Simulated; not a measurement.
# Na4TaN3: a trial structure relaxed, part 2 of 3

Aim: relax a trial structure of Na4TaN3 and see where it ends.

DFT PBE, scalar-relativistic, plane waves, PAW. Earlier steps stand in the parts before.

### 4 Coarse relaxation

input.yaml

```yaml
crystal:
  lattice:
    - [4.97838281, 0.0, 0.0]
    - [0.0, 4.97838281, 0.0]
    - [0.0, 0.0, 4.97838281]
  atoms:
    - { symbol: Na, position: [0.0, 0.0, 0.0] }
    - { symbol: Na, position: [0.5, 0.5, 0.0] }
    - { symbol: Na, position: [0.5, 0.0, 0.5] }
    - { symbol: Na, position: [0.0, 0.5, 0.5] }
    - { symbol: Ta, position: [0.5, 0.5, 0.5], spin: 1.0 }
    - { symbol: "N", position: [0.0, 0.0, 0.5] }
    - { symbol: "N", position: [0.0, 0.5, 0.0] }
    - { symbol: "N", position: [0.5, 0.0, 0.0] }
basis:
  ecutwfc: 420
kpoints:
  mp_grid: { grid: [4, 4, 4] }
hamiltonian:
  xc: pbe
scf:
  occupations: { method: gaussian, width: 0.1 }
  lower_state_search: "off"
output:
  forces: true
  stress: true
  eigenvalues: true
  populations: true
magnetization:
  spin_polarized: true
relax:
  adjacent_minimum: "off"
  f_tol: 0.04
  max_steps: 70
  cell: { stress_tol: 0.4 }
```

Run with:

```sh
dft run input.yaml --threads 1 --pin off --max-ram 2048MiB --backend cpu --events-out ev --progress --plain --runs-dir out
```

The program printed:

```text
Warning: RAYON_NUM_THREADS=1 ignored (pool sized by the plan → 1); use --threads N
Engine: dft, aarch64-unknown-linux-gnu
Pseudopotentials: kind: paw
Pseudopotential: Na, paw, valence charge 9, recommended cutoff 420 eV (normal), Na.paw
Pseudopotential: Ta, paw, valence charge 13, recommended cutoff 420 eV (normal), Ta.paw
Pseudopotential: N, paw, valence charge 5, recommended cutoff 420 eV (normal), N.paw
Functional definition: PBE
  parameter kappa = 0.804
  parameter beta = 0.06672455060314922
  exchange = pbe_x(kappa = kappa, mu = beta*pi^2/3)
  correlation = pbe_c(beta = beta)
Crystal: 8 atoms, lattice volume = 123.386 Å³
Basis set: ecut = 420 eV, 2469 PW (Γ), exchange–correlation on 72×72×72 points (8 copies of the dense FFT grid, shifted against one another)
Bands: 41, of which v1, the nominal top of the filled ones, is band 32 counted from 1 (31 counted from 0)
Symmetry: 48 space group operations
Space group: Pm-3m (ITA 221), of the structure as read, at distance tolerance 5.0e-5 Å
Magnetic group: BNS 221.92 (UNI 1594), of the structure as read, at distance tolerance 5.0e-5 Å
k-points: 10 of 64
Non-local potential: Na, projectors of the file, l = 0: 3, l = 1: 2, l = 2: 1
Non-local potential: Ta, projectors of the file, l = 0: 3, l = 1: 2, l = 2: 2, l = 3: 1
Non-local potential: N, projectors of the file, l = 0: 2, l = 1: 2, l = 2: 1
PAW form: soft (Blöchl's): semilocal exchange-correlation on the pseudo side does not see the compensation charge
PAW one-centre angular grid: Na, 110 points (default); XC on 64 Gauss nodes
PAW one-centre angular grid: Ta, 590 points (default); XC on 64 Gauss nodes
PAW one-centre angular grid: N, 110 points (default); XC on 64 Gauss nodes
Initial density: superposition of atomic densities (chi_scale 0.1, normalization cell, long waves kept (reshape's long-wave potential 0.05 eV rms))
Starting moments: Σ|m| = 1 μB on 1 of 8 sites
Initial wavefunctions: pseudopotential atomic-orbital guess
Functional: x = pbe(κ = 0.804, μ = 0.2195149727645171), c = pbe(β = 0.06672455060314922)
SCF iter   1: F=—  HF=-17016.056715 eV  |F-HF|=—  |Δ(HF+E_count)|=         —  Δρ=8.70e-2 (↑8.26e-2 ↓8.70e-2)  dr2=8.21e1  dr2_m=1.46e-1  M=0.460 μB ∫|m|=0.842 μB  β_m=0.30  ethr=3.10e-3  ⟨swp⟩=6.2  Hψ=3450  notcnv=0
preconditioner: auto → Kerker (q_TF=auto, 2.446 Å⁻¹)  [metal: Δε(μ)=0.028 eV  Ē_g=5.755 eV  σ=0.100 eV  W_gap=0.15  n_scr=26 (ndim 8)  ℏωp=16.4 eV  f_vac=0.000  D(μ)=6.81/eV (n_scr^D=80)]
spin=Collinear: Kerker preconditioning applied to the charge; magnetization (m = ρ↑ − ρ↓) channel mixes plain (no charge-response kernel on spin).
SCF iter   2: F=—  HF=-17017.238826 eV  |F-HF|=—  |Δ(HF+E_count)|=    1.18e0  Δρ=7.59e-2 (↑7.59e-2 ↓6.39e-2)  dr2=6.16e1  dr2_m=2.02e-1  M=0.008 μB ∫|m|=0.219 μB  β_m=0.30  ethr=3.10e-3  ⟨swp⟩=3.6  Hψ=1896  notcnv=0  defer=38
preconditioner: auto → Resta (q_TF=auto, 2.446 Å⁻¹)  ε∞=6.6  [insulator: Δε(μ)=0.207 eV  Ē_g=6.936 eV  σ=0.100 eV  W_gap=0.58  n_scr=26 (ndim 8)  ℏωp=16.4 eV  f_vac=0.000  D(μ)=1.35/eV (n_scr^D=6)  ε∞_Penn≈6.6]
spin=Collinear: Resta preconditioning applied to the charge; magnetization (m = ρ↑ − ρ↓) channel mixes plain (no charge-response kernel on spin).
SCF iter   3: F=—  HF=-17012.539650 eV  |F-HF|=—  |Δ(HF+E_count)|=    4.70e0  Δρ=3.38e-2 (↑3.38e-2 ↓3.03e-2)  dr2=1.38e1  dr2_m=4.81e-2  M=0.281 μB ∫|m|=0.701 μB  β_m=0.30  ethr=3.10e-3  ⟨swp⟩=3.0  Hψ=1313  notcnv=0  defer=52
SCF iter   4: F=—  HF=-17017.082115 eV  |F-HF|=—  |Δ(HF+E_count)|=    4.54e0  Δρ=9.54e-2 (↑9.07e-2 ↓9.54e-2)  dr2=1.22e2  dr2_m=2.69e-2  M=0.150 μB ∫|m|=0.482 μB  β_m=0.30  ethr=3.10e-3  ⟨swp⟩=3.5  Hψ=1724  notcnv=0  defer=47
SCF iter   5: F=—  HF=-17012.035843 eV  |F-HF|=—  |Δ(HF+E_count)|=    5.05e0  Δρ=3.01e-2 (↑3.01e-2 ↓2.45e-2)  dr2=9.47e0  dr2_m=2.06e-2  M=0.365 μB ∫|m|=0.983 μB  β_m=1.00  ethr=3.10e-3  ⟨swp⟩=2.4  Hψ=1199  notcnv=0  defer=44
SCF iter   6: F=—  HF=-17011.855523 eV  |F-HF|=—  |Δ(HF+E_count)|=   1.80e-1  Δρ=1.14e-2 (↑1.14e-2 ↓1.02e-2)  dr2=4.06e-2  dr2_m=1.18e-1  M=0.509 μB ∫|m|=2.064 μB  β_m=1.00  ethr=3.10e-3  ⟨swp⟩=1.6  Hψ=849  notcnv=0  defer=36
SCF iter   7: F=—  HF=-17012.173608 eV  |F-HF|=—  |Δ(HF+E_count)|=   3.18e-1  Δρ=2.94e-2 (↑2.94e-2 ↓1.61e-2)  dr2=8.09e-1  dr2_m=5.71e-1  M=0.307 μB ∫|m|=4.508 μB  β_m=1.00  ethr=6.35e-5  ⟨swp⟩=2.6  Hψ=1642  notcnv=0  defer=34
SCF iter   8: F=—  HF=-17012.919904 eV  |F-HF|=—  |Δ(HF+E_count)|=   7.46e-1  Δρ=3.12e-2 (↑3.12e-2 ↓1.56e-2)  dr2=1.39e0  dr2_m=5.83e-1  M=-0.064 μB ∫|m|=6.927 μB  β_m=1.00  ethr=6.35e-5  ⟨swp⟩=2.2  Hψ=1713  notcnv=0  defer=30
SCF iter   9: F=—  HF=-17013.467737 eV  |F-HF|=—  |Δ(HF+E_count)|=   5.48e-1  Δρ=2.55e-2 (↑2.55e-2 ↓4.84e-3)  dr2=2.46e0  dr2_m=2.00e-1  M=-0.069 μB ∫|m|=8.307 μB  β_m=1.00  ethr=6.35e-5  ⟨swp⟩=2.1  Hψ=1609  notcnv=0  defer=34
SCF iter  10: F=—  HF=-17013.594450 eV  |F-HF|=—  |Δ(HF+E_count)|=   1.27e-1  Δρ=1.69e-2 (↑1.69e-2 ↓6.06e-3)  dr2=1.84e0  dr2_m=5.01e-2  M=-0.062 μB ∫|m|=8.827 μB  β_m=1.00  ethr=6.35e-5  ⟨swp⟩=2.0  Hψ=1419  notcnv=0  defer=48
SCF iter  11: F=—  HF=-17013.580345 eV  |F-HF|=—  |Δ(HF+E_count)|=   1.41e-2  Δρ=9.38e-3 (↑9.38e-3 ↓5.79e-3)  dr2=8.28e-1  dr2_m=9.56e-3  M=-0.042 μB ∫|m|=8.903 μB  β_m=0.30  ethr=6.35e-5  ⟨swp⟩=2.0  Hψ=1241  notcnv=0  defer=51
Mixer restart at iter 11: flushing history
spin-set hold released at iteration 11 (site moments contracting): the magnetisation degrees of freedom join the quasi-Newton model from the next iteration; the mixer history was flushed
SCF iter  12: F=—  HF=-17013.563379 eV  |F-HF|=—  |Δ(HF+E_count)|=   1.70e-2  Δρ=4.91e-3 (↑4.91e-3 ↓4.49e-3)  dr2=4.26e-2  dr2_m=1.20e-2  M=-0.032 μB ∫|m|=8.494 μB  β_m=0.31  ethr=6.35e-5  ⟨swp⟩=2.0  Hψ=1419  notcnv=0  defer=51
SCF iter  13: F=—  HF=-17013.591929 eV  |F-HF|=—  |Δ(HF+E_count)|=   2.85e-2  Δρ=2.93e-3 (↑2.28e-3 ↓2.93e-3)  dr2=1.92e-2  dr2_m=4.26e-3  M=-0.032 μB ∫|m|=8.566 μB  β_m=0.50  ethr=6.35e-5  ⟨swp⟩=2.0  Hψ=1033  notcnv=0  defer=50
SCF iter  14: F=—  HF=-17013.622704 eV  |F-HF|=—  |Δ(HF+E_count)|=   3.08e-2  Δρ=1.00e-3 (↑1.00e-3 ↓5.49e-4)  dr2=1.87e-3  dr2_m=4.83e-4  M=-0.032 μB ∫|m|=8.531 μB  β_m=0.72  ethr=3.00e-5  ⟨swp⟩=2.0  Hψ=1046  notcnv=0  defer=50
SCF iter  15: F=—  HF=-17013.623312 eV  |F-HF|=—  |Δ(HF+E_count)|=   6.08e-4  Δρ=5.16e-4 (↑5.16e-4 ↓1.32e-4)  dr2=7.34e-4  dr2_m=1.05e-4  M=-0.032 μB ∫|m|=8.571 μB  β_m=0.86  ethr=2.91e-6  ⟨swp⟩=2.0  Hψ=1125  notcnv=0  defer=50
SCF iter  16: F=—  HF=-17013.623316 eV  |F-HF|=—  |Δ(HF+E_count)|=   3.92e-6  Δρ=2.69e-4 (↑2.69e-4 ↓5.64e-5)  dr2=2.33e-4  dr2_m=1.91e-5  M=-0.032 μB ∫|m|=8.573 μB  β_m=0.93  ethr=1.15e-6  ⟨swp⟩=1.2  Hψ=780  notcnv=0  defer=50
SCF iter  17: F=—  HF=-17013.623310 eV  |F-HF|=—  |Δ(HF+E_count)|=   6.61e-6  Δρ=3.54e-5 (↑3.54e-5 ↓1.58e-5)  dr2=9.67e-7  dr2_m=5.01e-7  M=-0.032 μB ∫|m|=8.570 μB  β_m=0.97  ethr=3.65e-7  ⟨swp⟩=1.7  Hψ=844  notcnv=0  defer=50
SCF iter  18: F=—  HF=-17013.623845 eV  |F-HF|=—  |Δ(HF+E_count)|=   5.36e-4  Δρ=3.00e-5 (↑3.00e-5 ↓1.81e-5)  dr2=2.96e-6  dr2_m=4.26e-7  M=-0.032 μB ∫|m|=8.568 μB  β_m=0.97  ethr=1.51e-9  ⟨swp⟩=3.0  Hψ=1607  notcnv=0  defer=50
SCF iter  19: F=—  HF=-17013.623846 eV  |F-HF|=—  |Δ(HF+E_count)|=   5.38e-7  Δρ=1.20e-5 (↑1.20e-5 ↓8.15e-6)  dr2=2.91e-7  dr2_m=6.46e-8  M=-0.032 μB ∫|m|=8.569 μB  β_m=0.90  ethr=1.51e-9  ⟨swp⟩=2.0  Hψ=1339  notcnv=0  defer=50
SCF iter  20: F=-17013.623846 eV  HF=-17013.623846 eV  |F-HF|=2.06e-8  |Δ(HF+E_count)|=   5.59e-9  Δρ=3.92e-6 (↑3.92e-6 ↓2.23e-6)  dr2=3.47e-8  dr2_m=7.94e-9  M=-0.032 μB ∫|m|=8.569 μB  ethr=1.56e-10  ⟨swp⟩=9.1  Hψ=2837  notcnv=0
SCF 1 converged in 20 iterations: F = -17013.623846 eV  dr2 = 3.47e-8
relax step   1: F+E_penalty+E_count = -17013.62384592 eV  Δ(F+E_penalty+E_count) = +0.000e0 eV  max|allowed force component| = 4.796e-29 eV/Å  Δτ_max = 0.0000 Å  P = +8.397 GPa  Ω = 123.386 Å³  (20 SCF iters, dr2 threshold 1.00e-7 eV, accepted)
[... from here on, the SCF cycles and remarks between the steps are left out ...]
relax step   2: F+E_penalty+E_count = -17014.08025006 eV  Δ(F+E_penalty+E_count) = -4.564e-1 eV  max|allowed force component| = 4.947e-29 eV/Å  Δτ_max = 0.0000 Å  P = +3.415 GPa  Ω = 136.737 Å³  energy of the carried Pulay correction = -1.775e-2 eV  (9 SCF iters, dr2 threshold 8.00e-7 eV, accepted)
relax step   3: F+E_penalty+E_count = -17014.19611832 eV  Δ(F+E_penalty+E_count) = -1.159e-1 eV  max|allowed force component| = 4.150e-29 eV/Å  Δτ_max = 0.0000 Å  P = +0.495 GPa  Ω = 147.670 Å³  energy of the carried Pulay correction = -3.098e-2 eV  (7 SCF iters, dr2 threshold 8.00e-7 eV, accepted)
relax step   4: F+E_penalty+E_count = -17014.19651048 eV  Δ(F+E_penalty+E_count) = -3.922e-4 eV  max|allowed force component| = 1.490e-29 eV/Å  Δτ_max = 0.0000 Å  P = -0.069 GPa  Ω = 150.197 Å³  energy of the carried Pulay correction = -3.389e-2 eV  (6 SCF iters, dr2 threshold 6.13e-7 eV, accepted)
relax step   5: F+E_penalty+E_count = -17014.28365006 eV  Δ(F+E_penalty+E_count) = -8.714e-2 eV  max|allowed force component| = 1.122e-29 eV/Å  Δτ_max = 0.0000 Å  P = +0.672 GPa  Ω = 150.197 Å³  stress off target by 6.72e-1 GPa  SCF on the basis re-selected at this cell (its energy is not comparable with the rows above)  (8 SCF iters)
relax step   6: F+E_penalty+E_count = -17014.28798474 eV  Δ(F+E_penalty+E_count) = -4.335e-3 eV  max|allowed force component| = 1.202e-29 eV/Å  Δτ_max = 0.0000 Å  P = +0.178 GPa  Ω = 153.280 Å³  energy of the carried Pulay correction = -3.697e-3 eV  (6 SCF iters, dr2 threshold 8.00e-7 eV, accepted)
relax step   7: F+E_penalty+E_count = -17014.29145677 eV  Δ(F+E_penalty+E_count) = -3.472e-3 eV  max|allowed force component| = 1.500e-29 eV/Å  Δτ_max = 0.0000 Å  P = +0.182 GPa  Ω = 153.280 Å³  stress off target by 1.82e-1 GPa  SCF on the basis re-selected at this cell (its energy is not comparable with the rows above)  (6 SCF iters)
basis re-selected at this cell: Δ(F+E_penalty+E_count) = -3.472e-3 eV, ΔP = +0.004 GPa vs the last step (what re-selecting the basis moved, of the pressure what is left beyond the Pulay correction that the steps carried, after the strain that the cell walked since its last selection, with what the two solves' SCF thresholds leave and, on support functions, any second-order correction that the steps lacked; it is no measure of the basis error at this ecutwfc). This SCF's stress stands 1.82e-1 GPa from its target on what of the cell is left free (relax.cell.stress_tol is 4.00e-1 GPa) and its largest allowed force component is 1.50e-29 eV/Å (relax.f_tol is 4.00e-2 eV/Å): within both
SCF converged after 6 iterations
Magnetization: -0.2905 μB (31.8547 up, 32.1453 down)
Absolute magnetization: 9.3328 μB (∫|ρ↑−ρ↓|, with the PAW one-centre terms)
Spin contamination: 3.9774 ħ² per cell (⟨S²⟩ above its minimum at these occupations)
Per-site moments (μB) at R_I (Å): [(-0.010662542021726992, 1.1037958271670583), (0.09976312019379528, 1.1037958271670583), (0.09976312019379562, 1.1037958271670583), (0.09976312019379503, 1.1037958271670583), (2.292167411121616, 1.1037958271670583), (-1.4745638780913592, 1.1037958271670583), (-1.4745638780913572, 1.1037958271670583), (-1.4745638780913586, 1.1037958271670583)]
Free energy (F): -17014.291457 eV
Harris-Foulkes:  -17014.291457 eV  (|F-HF|=2.13e-9)
Internal energy: -17014.272461 eV  (E = F + TS)
E sigma→0 (E₀):  -17014.281959 eV
Entropy (-TS):   -0.018996 eV (-2.375 meV/atom)
Fermi energy:    4.292309 eV
--- Per-component energies (eV) ---
  E_band       = -1137.967403
  E_kinetic    = 1217.131953
  E_local      = -6743.587839  (includes V_loc(G=0)·N_el)
  E_nonlocal   = 620.057881
  E_hartree    = 2357.113329
  E_xc         = -545.475679
  E_vxc        = -620.956656  (∫ρ·V_xc dr)
  E_paw        = -9827.596983  (= ΣΔE_a)
  E_vpaw       = -324.840137  (= ΣTr[D̂ρ^β])
  E_aug_tail   = 0.000513  (compensation charges beyond the density's cutoff)
  E_ewald      = -4091.915635
  E_smearing   = -0.018996  (= −TS)
  E_closure    = 0.000000  (closes the sum)
  Σ components = -17014.291457   (vs F -17014.291457, Δ=0.00e0)
--- Forces (eV/Å), atoms counted from 1 ---
  atom   1  Na    -0.00000000     0.00000000     0.00000000
  atom   2  Na     0.00000000    -0.00000000     0.00000000
  atom   3  Na     0.00000000    -0.00000000    -0.00000000
  atom   4  Na    -0.00000000     0.00000000     0.00000000
  atom   5  Ta    -0.00000000    -0.00000000     0.00000000
  atom   6  N      0.00000000    -0.00000000     0.00000000
  atom   7  N     -0.00000000    -0.00000000     0.00000000
  atom   8  N     -0.00000000     0.00000000     0.00000000
  max |Σ_I F_I| component: 8.81e-30 eV/Å
--- Stress (GPa, compression-positive) ---
        0.182138       0.000000      -0.000000
        0.000000       0.182138       0.000000
       -0.000000       0.000000       0.182138
  P = ⅓ Tr σ = 0.1821 GPa (1.821 kbar)
--- Band table (eV; the first three rows and the last of 20) ---
  k-point 0 ↑: bands = ["-64.1427", "-47.2534", "-47.2520", "-47.2520", "-46.4009", "-30.9791", "-30.9791", "-30.9791", "-19.3686", "-19.3686", "-19.3686", "-19.0998", "-19.0998", "-19.0998", "-19.0966", "-19.0966", "-19.0966", "-18.3222", "-18.3222", "-18.3222", "-6.9801", "-6.4883", "-6.4883", "1.3543", "3.0635", "3.0635", "3.0635", "3.3484", "3.3484", "3.6872", "3.6872", "3.6872", "4.3435", "4.3435", "4.3435", "5.0412", "5.0412", "5.0412", "8.8019", "8.8019", "8.8019"]
[... 3 lines left out ...]
--- Relaxed structure (5 steps of the walk, 5 accepted, 2 SCFs on fresh bases) ---
  F+E_penalty+E_count = -17014.29145677 eV   max|allowed force component| = 1.500e-29 eV/Å   (the final SCF, on the basis selected at the relaxed cell)
  cell:  # Å, volume = 153.2796 Å³
    - [5.351737343840282, 1.476546290696881e-33, -4.49383653690355e-34]
    - [4.493836536903555e-34, 5.351737343840282, -5.135813185032629e-34]
    - [6.419766481290788e-35, -5.7777898331617076e-34, 5.351737343840282]
  atoms:
    - { symbol: Na, position: [-4.840170406999935e-47, -1.242455479771304e-46, 3.9582652452891095e-47] }
    - { symbol: Na, position: [0.5, 0.5, -7.334066364492985e-48] }
    - { symbol: Na, position: [0.5, 2.9210110963655588e-46, 0.5] }
    - { symbol: Na, position: [4.133824856952319e-46, 0.5, 0.5] }
    - { symbol: Ta, position: [0.5, 0.5, 0.5] }
    - { symbol: N, position: [-1.9848618928322168e-46, 2.8037301808867132e-46, 0.5] }
    - { symbol: N, position: [-4.254506865524757e-47, 0.5, 4.399370712811754e-48] }
    - { symbol: N, position: [0.5, -1.3891961857175196e-46, 4.399370712811754e-48] }
--- Löwdin populations: 8 sites ---
  site symbol       q [e]    m [muB]
     0     Na      8.3418     0.0624
     1     Na      8.4370     0.1152
     2     Na      8.4370     0.1152
     3     Na      8.4370     0.1152
     4     Ta     12.9647     4.2370
     5      N      5.7107    -1.6827
     6      N      5.7107    -1.6827
     7      N      5.7107    -1.6827
  spilling = 0.003912 (of n_electrons = 64.000000)
```

Run time: 94 s. Hardware: 1 thread of Arm Neoverse N1, shared host; peak memory 0.45 GiB.

Relaxation path:

```
step  E - E(step 1) (eV/cell)  largest force component (eV/Å)  pressure (GPa)  volume (Å³)
   1                   0.0000                          0.0000            8.40       123.39
   2                  -0.4564                          0.0000            3.41       136.74
   3                  -0.5723                          0.0000            0.50       147.67
   4                  -0.5727                          0.0000           -0.07       150.20
   5                  -0.6598                          0.0000            0.67       150.20
   6                  -0.6641                          0.0000            0.18       153.28
   7                  -0.6676                          0.0000            0.18       153.28
```

Step 1 is the start. Steps 5, 7 each repeat the geometry before them on a plane-wave basis chosen anew, so the energy can jump there without any move.

|  | before | after | change |
| --- | --- | --- | --- |
| a (Å) | 4.978 | 5.352 | +7.5 % |
| b (Å) | 4.978 | 5.352 | +7.5 % |
| c (Å) | 4.978 | 5.352 | +7.5 % |
| volume (Å³/atom) | 15.42 | 19.16 | +24.2 % |
| shortest distance (Å) | 2.489 | 2.676 | +7.5 % |
| space group (0.01 Å) | Pm-3m | Pm-3m | same |

The run keeps the 48 symmetry operations of the start, so it could not have lowered the symmetry.

By site:

| atom | moment in the atom's sphere (μB) | Löwdin electrons |
| --- | --- | --- |
| Na1 | -0.01 | 8.34 |
| Na2 | 0.10 | 8.44 |
| Na3 | 0.10 | 8.44 |
| Na4 | 0.10 | 8.44 |
| Ta5 | 2.29 | 12.96 |
| N6 | -1.47 | 5.71 |
| N7 | -1.47 | 5.71 |
| N8 | -1.47 | 5.71 |

The Löwdin counts miss 0.25 of the 64 electrons, which the atomic orbitals do not span, so they are no charges.

(Part 2 of 3 ends here.)
